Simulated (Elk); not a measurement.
Ti3Ag, 4 atoms in the cell. The typed cell holds 4 atoms: a = 4.187 Å, b = 4.187 Å, c = 3.950 Å, α = 90.00°, β = 90.00°, γ = 90.00°.  The cell isn't the ideal one: atoms moved at random, drawn with an rms of 0.05 Å.

* Program: Elk 11.2.3 (patched build)
* Task: single point
* Functional: PBEsol
* Potentials or basis: APW+lo
* rgkmax: 8
* k mesh: 7 × 7 × 7
* Occupations: fermi-dirac, width 0.05 eV
* Spin: no spin polarisation
* tasks: [0]
* Muffin-tin radii: Ag 2.6, Ti 2.4 bohr
* gmaxvr: 14
* lmaxapw: 10
* lmaxo: 10
* nrmtscf: 1.5
* nempty: 8
* epspot: 1e-06
* epsengy: 1e-05
* maxscl: 120
* tforce: yes

Potentials or basis: APW+lo.

The run is started by

```bash
$ OMP_NUM_THREADS=4 elk
```

Hardware: 4 threads of Arm Neoverse V1, on a shared host.

Question: How long does it take, and how much memory?

Answer: Run time: 10 min on 4 threads of Arm Neoverse V1 (shared host), peak memory 0.36 GiB. Counts: scf iterations 23, k points 343, basis 327.
